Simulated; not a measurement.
# ReF7: a trial structure relaxed

Aim: relax ReF7 from this start, structure listed in a database for this formula (P-1, No. 2), and see where it ends.

Computed with an electronic-structure code (DFT PBE, scalar-relativistic, plane waves, PAW, unless a step's input says otherwise).

## 1. Starting point

The structure is triclinic, space group P-1 (No. 2). Conventional cell: a = 5.058 Å, b = 5.096 Å, c = 9.149 Å, α = 91.07°, β = 93.16°, γ = 114.33°. Around Re (site symmetry 1) lie 7 F at 1.84 to 1.89 Å. Around F (site symmetry 1) lie 1 Re at 1.84 Å. Around F (site symmetry 1) lie 1 Re at 1.88 Å. F (site symmetry 1) has 1 Re at 1.87 Å as nearest neighbours. F (site symmetry 1) is surrounded by 1 Re at 1.89 Å.

Structure file:

```
Re F
1.0
     5.05829    0.00000    0.00000
    -2.09924    4.64362    0.00000
    -0.50432   -0.41549    9.12546
Re F
2 14
Direct
  0.13919 0.86961 0.75242
  0.86081 0.13039 0.24758
  0.82564 0.58063 0.65308
  0.17436 0.41937 0.34692
  0.42899 0.15953 0.86403
  0.57101 0.84047 0.13597
  0.94366 0.72909 0.92177
  0.05634 0.27091 0.07823
  0.21662 0.15048 0.61149
  0.78338 0.84952 0.38851
  0.30297 0.63493 0.83809
  0.69703 0.36507 0.16191
  0.34651 0.78303 0.60978
  0.65349 0.21697 0.39022
  0.88691 0.05272 0.77714
  0.11309 0.94728 0.22286
```

## 2. Quick check of gap, pressure and forces

Input file input.yaml:

```yaml
crystal:
  lattice:
    - [5.058293456, 0.0, 0.0]
    - [-2.0992378904, 4.6436201949, 0.0]
    - [-0.5043247756, -0.4154910431, 9.1254565489]
  atoms:
    - { symbol: Re, position: [0.13918916, 0.8696143, 0.75242043], spin: 1.0 }
    - { symbol: Re, position: [0.86081084, 0.1303857, 0.24757957], spin: 1.0 }
    - { symbol: F, position: [0.82564472, 0.58062757, 0.65308128] }
    - { symbol: F, position: [0.17435528, 0.41937243, 0.34691872] }
    - { symbol: F, position: [0.42899395, 0.15953103, 0.86403468] }
    - { symbol: F, position: [0.57100605, 0.84046897, 0.13596532] }
    - { symbol: F, position: [0.94365609, 0.72909055, 0.92176985] }
    - { symbol: F, position: [0.05634391, 0.27090945, 0.07823015] }
    - { symbol: F, position: [0.21661944, 0.15048393, 0.61148907] }
    - { symbol: F, position: [0.78338056, 0.84951607, 0.38851093] }
    - { symbol: F, position: [0.30297125, 0.63492502, 0.83809059] }
    - { symbol: F, position: [0.69702875, 0.36507498, 0.16190941] }
    - { symbol: F, position: [0.34650871, 0.78303436, 0.60977676] }
    - { symbol: F, position: [0.65349129, 0.21696564, 0.39022324] }
    - { symbol: F, position: [0.88691351, 0.05272107, 0.77714281] }
    - { symbol: F, position: [0.11308649, 0.94727893, 0.22285719] }
basis:
  ecutwfc: 420
kpoints:
  mp_grid: { grid: [4, 4, 2] }
hamiltonian:
  xc: pbe
scf:
  occupations: { method: gaussian, width: 0.1 }
  lower_state_search: "off"
output:
  forces: true
  stress: true
  eigenvalues: true
  populations: true
magnetization:
  spin_polarized: true
```

Command:

```sh
$ dft run input.yaml --threads 4 --pin off --max-ram 10240MiB --backend cpu --events-out ev --progress --plain --runs-dir out
```

What it wrote, cut to the lines that bear on the results:

```text
Warning: RAYON_NUM_THREADS=4 ignored (pool sized by the plan → 4); use --threads N
[...]
Pseudopotentials: kind: paw
Pseudopotential: Re, paw, valence charge 15, recommended cutoff 420 eV (normal), Re.paw
Pseudopotential: F, paw, valence charge 7, recommended cutoff 420 eV (normal), F.paw
Functional definition: PBE
[...]
Crystal: 16 atoms, lattice volume = 214.346 Å³
Basis set: ecut = 420 eV, 4215 PW (Γ), exchange–correlation on 72×72×128 points (8 copies of the dense FFT grid, shifted against one another)
Bands: 81, of which v1, the nominal top of the filled ones, is band 64 counted from 1 (63 counted from 0)
Symmetry: 2 space group operations
Space group: P-1 (ITA 2), of the structure as read, at distance tolerance 6.0e-5 Å
Magnetic group: BNS 2.4 (UNI 4), of the structure as read, at distance tolerance 6.0e-5 Å
k-points: 20 of 32
[...]
WARN: the starting moments were not kept: the SCF closed with an absolute magnetisation of 1.3e-5 μB, where they sum to 2 μB in size (2 sites). That is at most 0.1 of that sum. Measured as dr2_m measures the in/out step, that magnetisation stands 2.4e-11 eV from none, at or under the [...]
  atom   8  F     -0.03533422    -0.01512822     0.08767151
[...]
--- Stress (GPa, compression-positive) ---
        1.966480       0.038445      -0.007050
        0.038445       1.917709       0.028095
       -0.007050       0.028095       1.835399
  P = ⅓ Tr σ = 1.9065 GPa (19.065 kbar)
--- Band table (eV; the first three rows and the last of 40) ---
[...]
--- Löwdin populations: 16 sites ---
  site symbol       q [e]    m [muB]
     0     Re     12.5776    -0.0000
     1     Re     12.5776    -0.0000
     2      F      7.2782     0.0000
     3      F      7.2782     0.0000
     4      F      7.2732     0.0000
     5      F      7.2732     0.0000
     6      F      7.3139     0.0000
     7      F      7.3139     0.0000
     8      F      7.3179     0.0000
     9      F      7.3179     0.0000
    10      F      7.3093     0.0000
    11      F      7.3093     0.0000
    12      F      7.3058     0.0000
    13      F      7.3058     0.0000
    14      F      7.3345     0.0000
    15      F      7.3345     0.0000
  spilling = 0.004524 (of n_electrons = 128.000000)
```

It took 11 s on 4 threads of Intel Xeon 6975P-C (Granite Rapids), shared host; peak memory 1 GiB.

Site by site:

| atom | Löwdin electrons |
| --- | --- |
| Re1 | 12.58 |
| Re2 | 12.58 |
| F3 | 7.28 |
| F4 | 7.28 |
| F5 | 7.27 |
| F6 | 7.27 |
| F7 | 7.31 |
| F8 | 7.31 |
| F9 | 7.32 |
| F10 | 7.32 |
| F11 | 7.31 |
| F12 | 7.31 |
| F13 | 7.31 |
| F14 | 7.31 |
| F15 | 7.33 |
| F16 | 7.33 |

The Löwdin counts miss 0.58 of the 128 electrons, which the atomic orbitals do not span, so they are no charges.

The probe gives pressure 1.9 GPa, largest force 0.11 eV/Å, gap on this mesh 2.13 eV. By this gap the next run takes a mesh of 6×6×4 and a smearing of 0.02 eV.

[end of part 1 of 3]
